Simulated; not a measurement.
# CdAg: a line through a two-coordinate scan

How does the energy of CdAg (Pm-3m, No. 221; 2 atoms in the cell) vary with c/a of the conventional cell, at volume per atom = 20.48 Å³?

Method: DFT PBE, scalar-relativistic, plane waves, PAW.

27 further runs of the same task are left out: 27 set aside as unsound or not needed.

**1. The structure to begin with**

The structure is cubic, space group Pm-3m (No. 221). The conventional cell has a = 3.388 Å, b = 3.388 Å, c = 3.388 Å, α = 90.00°, β = 90.00°, γ = 90.00°. Cd (site symmetry m-3m) has 8 Ag at 2.93 Å as nearest neighbours. Around Ag (site symmetry m-3m) lie 8 Cd at 2.93 Å.

Coordinates:

```xyz
2
Lattice="3.3879 0.0000 0.0000 0.0000 3.3879 0.0000 0.0000 0.0000 3.3879" Properties=species:S:1:pos:R:3 pbc="T T T"
Cd    1.6940    1.6940    1.6940
Ag    0.0000    0.0000    0.0000
```

This cell was relaxed beforehand with the same method: volume 19.44 Å³/atom, gap on the mesh none (metal).

**2. The scan**

The energy is mapped over volume and the cell's shape.

- volume per atom: 7 values from 17.89 to 21.00 Å³
- c/a of the conventional cell: 9 values from 0.870 to 1.518

Nothing else is relaxed (symmetry fixes all fractional coordinates). Energies count from the relaxed crystal. Points are written as (first, second).

**3. Point (20.48 Å³, 0.870)**

input.yaml

```yaml
crystal:
  lattice:
    - [3.6106075809, 0.0, 0.0]
    - [0.0, 3.6106075809, 0.0]
    - [0.0, 0.0, 3.1419507169]
  atoms:
    - { symbol: Cd, position: [0.5, 0.5, 0.5] }
    - { symbol: Ag, position: [0.0, 0.0, 0.0] }
basis:
  ecutwfc: 420
kpoints:
  mp_grid: { grid: [14, 14, 14] }
hamiltonian:
  xc: pbe
scf:
  occupations: { method: gaussian, width: 0.15 }
output:
  forces: true
  stress: true
  eigenvalues: true
```

Launch:

```sh
dft run input.yaml --threads 1 --pin off --max-ram 2048MiB --backend cpu --events-out ev --progress --plain --runs-dir out
```

The program printed:

```text
Warning: RAYON_NUM_THREADS=1 ignored (pool sized by the plan → 1); use --threads N
Engine: dft, aarch64-unknown-linux-gnu
Pseudopotentials: kind: paw
Pseudopotential: Cd, paw, valence charge 20, recommended cutoff 420 eV (normal), Cd.paw
Pseudopotential: Ag, paw, valence charge 19, recommended cutoff 420 eV (normal), Ag.paw
Functional definition: PBE
  parameter kappa = 0.804
  parameter beta = 0.06672455060314922
  exchange = pbe_x(kappa = kappa, mu = beta*pi^2/3)
  correlation = pbe_c(beta = beta)
Crystal: 2 atoms, lattice volume = 40.960 Å³
Basis set: ecut = 420 eV, 771 PW (Γ), exchange–correlation on 50×50×48 points (8 copies of the dense FFT grid, shifted against one another)
Bands: 24, of which v1, the nominal top of the filled ones, is band 20 counted from 1 (19 counted from 0)
Symmetry: 16 space group operations
Space group: P4/mmm (ITA 123), of the structure as read, at distance tolerance 3.4e-5 Å
k-points: 288 of 2744
Non-local potential: Cd, projectors of the file, l = 0: 3, l = 1: 2, l = 2: 2, l = 3: 1
Non-local potential: Ag, projectors of the file, l = 0: 3, l = 1: 2, l = 2: 2, l = 3: 1
PAW form: soft (Blöchl's): semilocal exchange-correlation on the pseudo side does not see the compensation charge
PAW one-centre angular grid: Cd, 590 points (default); XC on 64 Gauss nodes
PAW one-centre angular grid: Ag, 590 points (default); XC on 64 Gauss nodes
Initial density: superposition of atomic densities (neutral atoms: chi_scale 0, normalization atom), corrected by the library's trained network
Initial wavefunctions: pseudopotential atomic-orbital guess
Functional: x = pbe(κ = 0.804, μ = 0.2195149727645171), c = pbe(β = 0.06672455060314922)
SCF iter   1: F=—  HF=-15845.098846 eV  |F-HF|=—  |Δ(HF+E_count)|=         —  Δρ=1.11e-3  dr2=5.60e-4  ethr=1.77e-3  ⟨swp⟩=5.1  Hψ=25891  notcnv=0
preconditioner: auto → Kerker (q_TF=auto, 2.706 Å⁻¹)  [metal: Δε(μ)=0.012 eV  Ē_g=12.256 eV  σ=0.150 eV  W_gap=0.04  n_scr=18 (ndim 8)  ℏωp=27.8 eV  f_vac=0.000  D(μ)=0.53/eV (n_scr^D=0)]
SCF iter   2: F=—  HF=-15845.099358 eV  |F-HF|=—  |Δ(HF+E_count)|=   5.12e-4  Δρ=6.00e-4  dr2=1.54e-4  ethr=1.44e-6  ⟨swp⟩=2.1  Hψ=12565  notcnv=0
SCF iter   3: F=—  HF=-15845.099349 eV  |F-HF|=—  |Δ(HF+E_count)|=   9.18e-6  Δρ=1.97e-4  dr2=2.60e-5  ethr=3.96e-7  ⟨swp⟩=1.8  Hψ=7221  notcnv=0
SCF iter   4: F=—  HF=-15845.099347 eV  |F-HF|=—  |Δ(HF+E_count)|=   2.12e-6  Δρ=6.93e-5  dr2=1.44e-6  ethr=6.67e-8  ⟨swp⟩=2.0  Hψ=8378  notcnv=0
iter 5 did not close the SCF: its close was put off for the readings that it lacked (scf_convergence_deferred on its scf_iter line)
SCF iter   5: F=-15845.099347 eV  HF=-15845.099347 eV  |F-HF|=3.34e-8  |Δ(HF+E_count)|=   5.39e-8  Δρ=1.76e-5  dr2=9.32e-8  ethr=3.70e-9  ⟨swp⟩=2.0  Hψ=11051  notcnv=0
SCF iter   6: F=-15845.099347 eV  HF=-15845.099347 eV  |F-HF|=3.62e-9  |Δ(HF+E_count)|=   9.57e-9  Δρ=4.50e-6  dr2=7.63e-9  ethr=2.39e-10  ⟨swp⟩=2.9  Hψ=25601  notcnv=0
SCF 1 converged in 6 iterations: F = -15845.099347 eV  dr2 = 7.63e-9
SCF converged after 6 iterations
Free energy (F): -15845.099347 eV
Harris-Foulkes:  -15845.099347 eV  (|F-HF|=3.62e-9)
Internal energy: -15845.093332 eV  (E = F + TS)
E sigma→0 (E₀):  -15845.096340 eV
Entropy (-TS):   -0.006014 eV (-3.007 meV/atom)
Fermi energy:    14.745215 eV
--- Per-component energies (eV) ---
  E_band       = -675.730738
  E_kinetic    = 1030.445868
  E_local      = -5314.390910  (includes V_loc(G=0)·N_el)
  E_nonlocal   = 112.342291
  E_hartree    = 2450.998069
  E_xc         = -361.262411
  E_vxc        = -456.061933  (∫ρ·V_xc dr)
  E_paw        = -7984.238947  (= ΣΔE_a)
  E_vpaw       = -950.069490  (= ΣTr[D̂ρ^β])
  E_aug_tail   = 0.000331  (compensation charges beyond the density's cutoff)
  E_ewald      = -5778.987624
  E_smearing   = -0.006014  (= −TS)
  E_closure    = 0.000000  (closes the sum)
  Σ components = -15845.099347   (vs F -15845.099347, Δ=0.00e0)
--- Forces (eV/Å), atoms counted from 1 ---
  atom   1  Cd     0.00000000    -0.00000000    -0.00000000
  atom   2  Ag     0.00000000     0.00000000     0.00000000
  max |Σ_I F_I| component: 1.79e-28 eV/Å
--- Stress (GPa, compression-positive) ---
       -3.584720      -0.000000      -0.000000
       -0.000000      -3.584720      -0.000000
       -0.000000      -0.000000      -2.273922
  P = ⅓ Tr σ = -3.1478 GPa (-31.478 kbar)
--- Band table (eV; the first three rows and the last of 288) ---
  k-point 0: bands = ["-88.0573", "-77.4800", "-49.1048", "-49.1048", "-49.1040", "-40.9589", "-40.9589", "-40.9289", "5.4839", "5.6801", "6.0484", "6.2475", "6.2475", "6.6818", "9.6176", "9.9473", "10.5266", "10.6709", "10.6709", "18.3933", "18.3933", "21.9827", "22.1561", "23.7901"]
  k-point 1: bands = ["-88.0573", "-77.4799", "-49.1049", "-49.1047", "-49.1047", "-40.9588", "-40.9588", "-40.9304", "5.5228", "5.6902", "6.0555", "6.2306", "6.2306", "6.7660", "9.6576", "9.9430", "10.5198", "10.6253", "10.6253", "18.5451", "18.5451", "21.2322", "22.1552", "23.8191"]
  k-point 2: bands = ["-88.0572", "-77.4797", "-49.1073", "-49.1046", "-49.1046", "-40.9585", "-40.9585", "-40.9347", "5.6286", "5.7189", "6.0754", "6.1840", "6.1840", "7.0207", "9.7739", "9.9307", "10.5005", "10.5029", "10.5029", "18.9851", "18.9851", "19.6759", "22.2151", "23.9078"]
  k-point 287: bands = ["-88.0564", "-77.4782", "-49.1213", "-49.1056", "-49.1056", "-40.9610", "-40.9610", "-40.9588", "5.7089", "5.7089", "5.8675", "6.3834", "6.5717", "9.3615", "9.3615", "9.5366", "10.7171", "11.0041", "16.8234", "17.9769", "18.3484", "18.8144", "18.9286", "18.9286"]
```

Wall time 20 s (1 thread of Arm Neoverse N1, shared host); peak memory 0.47 GiB.

That is 18.3 meV/atom from the zero.

**4. Grid point (20.48 Å³, 0.933)**

input.yaml: that of step 3 with these lines changed.

```diff
@@ -2,5 +2,5 @@
   lattice:
-    - [3.6106075809, 0.0, 0.0]
-    - [0.0, 3.6106075809, 0.0]
-    - [0.0, 0.0, 3.1419507169]
+    - [3.5279612271, 0.0, 0.0]
+    - [0.0, 3.5279612271, 0.0]
+    - [0.0, 0.0, 3.2908822327]
   atoms:
@@ -20 +20,5 @@
   eigenvalues: true
+  write_density: true
+  write_potential: true
+  elf: true
+  volumetric_format: npy
```

Launch:

```sh
dft run input.yaml --threads 1 --pin off --max-ram 2048MiB --backend cpu --events-out ev --progress --plain --runs-dir out
```

The program printed, cut to the lines that bear on the results:

```text
[...]
SCF converged after 6 iterations
Free energy (F): -15845.108695 eV
[...]
E sigma→0 (E₀):  -15845.105325 eV
Entropy (-TS):   -0.006740 eV (-3.370 meV/atom)
Fermi energy:    14.722379 eV
[...]
--- Forces (eV/Å), atoms counted from 1 ---
  atom   1  Cd     0.00000000     0.00000000     0.00000000
  atom   2  Ag    -0.00000000     0.00000000     0.00000000
[...]
--- Stress (GPa, compression-positive) ---
       -3.572347       0.000000       0.000000
        0.000000      -3.572347       0.000000
        0.000000       0.000000      -3.001390
  P = ⅓ Tr σ = -3.3820 GPa (-33.820 kbar)
--- Band table (eV; the first three rows and the last of 288) ---
  k-point 0: bands = ["-88.0459", "-77.4840", "-49.0946", "-49.0946", "-49.0940", "-40.9603", "-40.9603", "-40.9435", "5.5805", "5.6611", "6.1093", "6.2023", "6.2023", "6.6808", "9.7511", "9.8980", "10.5518", "10.6170", "10.6170", "18.9463", "18.9463", "20.7796", "22.6835", "24.2801"]
[...]
```

Wall time 23 s (1 thread of Arm Neoverse N1, shared host); peak memory 0.46 GiB.

Density in a lattice plane of the grid's cell (edges 3.53 and 3.29 Å, at 0.000 of the third edge), which holds Ag.

Ten even steps from ' ' (0.10 e/Å³) to '@' (21.11 e/Å³):
```
%%##**==::..                          ..::==**##
**++==--..                              ..--==++
----::..                                  ..::--
......                                      ....
                                                
                                                
                                                
                                                
                                                
                                                
                                                
                                                
                                                
......                                      ....
----::..                                  ..::--
**++==--..                              ..--==++
%%##**==::..                          ..::==**##
@@@@##++::..                          ..::++##@@
```
Columns run along the first of these edges and rows up along the second, over one cell in 24 and 18 even steps from the bottom left corner. Atoms in the plane (fractional): Ag at (0.00, 0.00).

ELF in the same plane.

Values, 12 rows by 12 columns:
```
0.76 0.68 0.53 0.33 0.18 0.17 0.17 0.17 0.18 0.33 0.53 0.68
0.59 0.54 0.41 0.25 0.17 0.18 0.19 0.18 0.17 0.25 0.41 0.54
0.41 0.36 0.26 0.19 0.18 0.20 0.21 0.20 0.18 0.19 0.26 0.36
0.22 0.21 0.18 0.19 0.20 0.21 0.21 0.21 0.20 0.19 0.18 0.21
0.17 0.17 0.19 0.20 0.22 0.21 0.20 0.21 0.22 0.20 0.19 0.17
0.17 0.17 0.19 0.22 0.22 0.20 0.19 0.20 0.22 0.22 0.19 0.17
0.17 0.17 0.19 0.20 0.22 0.21 0.20 0.21 0.22 0.20 0.19 0.17
0.22 0.21 0.18 0.19 0.20 0.21 0.21 0.21 0.20 0.19 0.18 0.21
0.41 0.36 0.26 0.19 0.18 0.20 0.21 0.20 0.18 0.19 0.26 0.36
0.59 0.54 0.41 0.25 0.17 0.18 0.19 0.18 0.17 0.25 0.41 0.54
0.76 0.68 0.53 0.33 0.18 0.17 0.17 0.17 0.18 0.33 0.53 0.68
0.87 0.75 0.57 0.36 0.19 0.16 0.16 0.16 0.19 0.36 0.57 0.75
```
Columns run along the first of these edges and rows up along the second, over one cell in 12 and 12 even steps from the bottom left corner. Atoms in the plane (fractional): Ag at (0.00, 0.00).

Both are smooth fields of the valence electrons: close to the nuclei they are not physical.

Energy on the map's scale: 13.6 meV/atom.

**5. Point (20.48 Å³, 1.000)**

input.yaml

```yaml
crystal:
  lattice:
    - [3.4470955041, 0.0, 0.0]
    - [0.0, 3.4470955041, 0.0]
    - [0.0, 0.0, 3.4470955041]
  atoms:
    - { symbol: Cd, position: [0.5, 0.5, 0.5] }
    - { symbol: Ag, position: [0.0, 0.0, 0.0] }
basis:
  ecutwfc: 420
kpoints:
  mp_grid: { grid: [14, 14, 14] }
hamiltonian:
  xc: pbe
scf:
  occupations: { method: gaussian, width: 0.15 }
output:
  forces: true
  stress: true
  eigenvalues: true
```

Launch:

```sh
dft run input.yaml --threads 1 --pin off --max-ram 2048MiB --backend cpu --events-out ev --progress --plain --runs-dir out
```

The program printed, cut to the lines that bear on the results:

```text
[...]
SCF converged after 6 iterations
Free energy (F): -15845.110964 eV
[...]
E sigma→0 (E₀):  -15845.107554 eV
Entropy (-TS):   -0.006820 eV (-3.410 meV/atom)
Fermi energy:    14.759292 eV
[...]
--- Forces (eV/Å), atoms counted from 1 ---
  atom   1  Cd     0.00000000    -0.00000000    -0.00000000
  atom   2  Ag    -0.00000000     0.00000000    -0.00000000
[...]
--- Stress (GPa, compression-positive) ---
       -3.476382      -0.000000       0.000000
        0.000000      -3.476382       0.000000
        0.000000       0.000000      -3.476382
  P = ⅓ Tr σ = -3.4764 GPa (-34.764 kbar)
--- Band table (eV; the first three rows and the last of 120) ---
  k-point 0: bands = ["-88.0431", "-77.4871", "-49.0920", "-49.0920", "-49.0920", "-40.9584", "-40.9584", "-40.9584", "5.6319", "5.6319", "6.1674", "6.1674", "6.1674", "6.6806", "9.8367", "9.8367", "10.5850", "10.5850", "10.5850", "19.5276", "19.5276", "19.5276", "23.0942", "24.7961"]
[...]
```

Wall time 6.9 s (1 thread of Arm Neoverse N1, shared host); peak memory 0.37 GiB.

That is 12.5 meV/atom from the zero.

**6. Grid point (20.48 Å³, 1.072)**

input.yaml: that of step 5 with these lines changed.

```diff
@@ -2,5 +2,5 @@
   lattice:
-    - [3.4470955041, 0.0, 0.0]
-    - [0.0, 3.4470955041, 0.0]
-    - [0.0, 0.0, 3.4470955041]
+    - [3.3681264471, 0.0, 0.0]
+    - [0.0, 3.3681264471, 0.0]
+    - [0.0, 0.0, 3.6106315513]
   atoms:
```

Launch:

```sh
dft run input.yaml --threads 1 --pin off --max-ram 2048MiB --backend cpu --events-out ev --progress --plain --runs-dir out
```

The program printed:

```text
Warning: RAYON_NUM_THREADS=1 ignored (pool sized by the plan → 1); use --threads N
[... 9 set-up lines as earlier in the session ...]
Crystal: 2 atoms, lattice volume = 40.960 Å³
Basis set: ecut = 420 eV, 781 PW (Γ), exchange–correlation on 48×48×50 points (8 copies of the dense FFT grid, shifted against one another)
Bands: 24, of which v1, the nominal top of the filled ones, is band 20 counted from 1 (19 counted from 0)
[... 2 set-up lines as earlier in the session ...]
k-points: 288 of 2744
[... 8 set-up lines as earlier in the session ...]
SCF iter   1: F=—  HF=-15845.113640 eV  |F-HF|=—  |Δ(HF+E_count)|=         —  Δρ=1.30e-3  dr2=9.21e-4  ethr=1.77e-3  ⟨swp⟩=5.2  Hψ=25916  notcnv=0
preconditioner: auto → Kerker (q_TF=auto, 2.706 Å⁻¹)  [metal: Δε(μ)=0.006 eV  Ē_g=12.231 eV  σ=0.150 eV  W_gap=0.02  n_scr=18 (ndim 8)  ℏωp=27.8 eV  f_vac=0.000  D(μ)=0.40/eV (n_scr^D=0)]
SCF iter   2: F=—  HF=-15845.114079 eV  |F-HF|=—  |Δ(HF+E_count)|=   4.40e-4  Δρ=6.82e-4  dr2=2.36e-4  ethr=2.36e-6  ⟨swp⟩=2.4  Hψ=12717  notcnv=0
SCF iter   3: F=—  HF=-15845.114062 eV  |F-HF|=—  |Δ(HF+E_count)|=   1.75e-5  Δρ=2.63e-4  dr2=4.45e-5  ethr=6.04e-7  ⟨swp⟩=1.4  Hψ=6941  notcnv=0
SCF iter   4: F=—  HF=-15845.114079 eV  |F-HF|=—  |Δ(HF+E_count)|=   1.69e-5  Δρ=7.95e-5  dr2=1.90e-6  ethr=1.14e-7  ⟨swp⟩=2.0  Hψ=8388  notcnv=0
SCF iter   5: F=—  HF=-15845.114079 eV  |F-HF|=—  |Δ(HF+E_count)|=   7.76e-8  Δρ=1.99e-5  dr2=1.40e-7  ethr=4.86e-9  ⟨swp⟩=2.1  Hψ=12136  notcnv=0
SCF iter   6: F=-15845.114079 eV  HF=-15845.114079 eV  |F-HF|=4.17e-9  |Δ(HF+E_count)|=   5.34e-9  Δρ=4.77e-6  dr2=1.04e-8  ethr=2.56e-10  ⟨swp⟩=5.1  Hψ=22694  notcnv=0
the search or the solves at the SCF's close seem to have found levels that the self-consistency loop had missed (the run counts 1). By its estimate they hold under 1e-12 electrons; where the run keeps them, the occupations were computed again with them
SCF 1 converged in 6 iterations: F = -15845.114079 eV  dr2 = 1.04e-8
SCF converged after 6 iterations
Free energy (F): -15845.114079 eV
Harris-Foulkes:  -15845.114079 eV  (|F-HF|=4.17e-9)
Internal energy: -15845.109567 eV  (E = F + TS)
E sigma→0 (E₀):  -15845.111823 eV
Entropy (-TS):   -0.004512 eV (-2.256 meV/atom)
Fermi energy:    14.739965 eV
--- Per-component energies (eV) ---
  E_band       = -675.562763
  E_kinetic    = 1030.352528
  E_local      = -5307.653646  (includes V_loc(G=0)·N_el)
  E_nonlocal   = 112.395588
  E_hartree    = 2447.738189
  E_xc         = -361.211604
  E_vxc        = -455.992638  (∫ρ·V_xc dr)
  E_paw        = -7984.290623  (= ΣΔE_a)
  E_vpaw       = -950.148774  (= ΣTr[D̂ρ^β])
  E_aug_tail   = 0.000330  (compensation charges beyond the density's cutoff)
  E_ewald      = -5782.440328
  E_smearing   = -0.004512  (= −TS)
  E_closure    = -0.000000  (closes the sum)
  Σ components = -15845.114079   (vs F -15845.114079, Δ=0.00e0)
--- Forces (eV/Å), atoms counted from 1 ---
  atom   1  Cd     0.00000000     0.00000000     0.00000000
  atom   2  Ag    -0.00000000     0.00000000     0.00000000
  max |Σ_I F_I| component: 9.66e-29 eV/Å
--- Stress (GPa, compression-positive) ---
       -3.487408       0.000000       0.000000
        0.000000      -3.487408       0.000000
        0.000000       0.000000      -3.323240
  P = ⅓ Tr σ = -3.4327 GPa (-34.327 kbar)
--- Band table (eV; the first three rows and the last of 288) ---
  k-point 0: bands = ["-88.0454", "-77.4828", "-49.0942", "-49.0939", "-49.0939", "-40.9638", "-40.9486", "-40.9486", "5.5932", "5.6520", "6.1456", "6.1456", "6.2237", "6.6803", "9.7678", "9.8842", "10.5769", "10.5769", "10.6326", "18.3972", "20.1366", "20.1366", "22.5090", "24.8929"]
  k-point 1: bands = ["-88.0454", "-77.4828", "-49.0944", "-49.0939", "-49.0939", "-40.9640", "-40.9486", "-40.9486", "5.5990", "5.6679", "6.1433", "6.1433", "6.2266", "6.7478", "9.7610", "9.8913", "10.5537", "10.5537", "10.6282", "17.8091", "20.2472", "20.2472", "23.1378", "24.9581"]
  k-point 2: bands = ["-88.0454", "-77.4828", "-49.0947", "-49.0939", "-49.0939", "-40.9647", "-40.9486", "-40.9486", "5.6155", "5.7119", "6.1368", "6.1368", "6.2347", "6.9501", "9.7420", "9.9114", "10.4900", "10.4900", "10.6159", "16.6071", "20.5725", "20.5725", "24.2147", "25.3971"]
  k-point 287: bands = ["-88.0449", "-77.4817", "-49.0998", "-49.0998", "-49.0956", "-40.9668", "-40.9597", "-40.9597", "5.7428", "5.8047", "5.8047", "6.4262", "6.5141", "9.3745", "9.4413", "9.4413", "10.7661", "10.9208", "16.6898", "18.5161", "18.5161", "18.5891", "18.5891", "18.6492"]
```

It took 22 s on 1 thread of Arm Neoverse N1, shared host; peak memory 0.47 GiB.

Energy on the map's scale: 10.9 meV/atom.

**7. A further run, with the input changed**

input.yaml: that of step 6 with these lines changed.

```diff
@@ -14,7 +14,9 @@
   xc: pbe
+  hubbard: { sites: [{ species: Ag, l: f, u_eff: 30.0 }] }
 scf:
   occupations: { method: gaussian, width: 0.15 }
+  max_iter: 50
 output:
   forces: true
+  eigenvalues: true
   stress: true
-  eigenvalues: true
```

Launch:

```sh
dft run input.yaml --threads 1 --pin off --max-ram 2048MiB --backend cpu --events-out ev --progress --plain --runs-dir out
```

The program printed:

```text
Error: inconsistent input (hamiltonian.hubbard.sites[].l, hamiltonian.hubbard.sites[].shell): the file of Ag doesn't list 4f, and it can't be added: PBE doesn't bind the shell 4f of the free atom, whose level lies at +1.09 eV. Type an atom or ion with it (hamiltonian.pseudopotentials.projection_atoms), take another file or name another shell
```

Wall time 0.24 s (1 thread of Arm Neoverse N1, shared host); peak memory 0.076 GiB.

**8. Why it ended so**

The program refused the input before any cycle. It says: «inconsistent input (hamiltonian.hubbard.sites[].l, hamiltonian.hubbard.sites[].shell): the file of Ag doesn't list 4f, and it can't be added: PBE doesn't bind the shell 4f of the free atom, whose level lies at +1.09 eV ...»

In the input, hamiltonian.hubbard.sites is [{species: Ag, l: f, u_eff: 30.0}]. There is no such shell to put a U on.

Fix: delete hamiltonian.hubbard.sites.

[end of part 1 of 2]
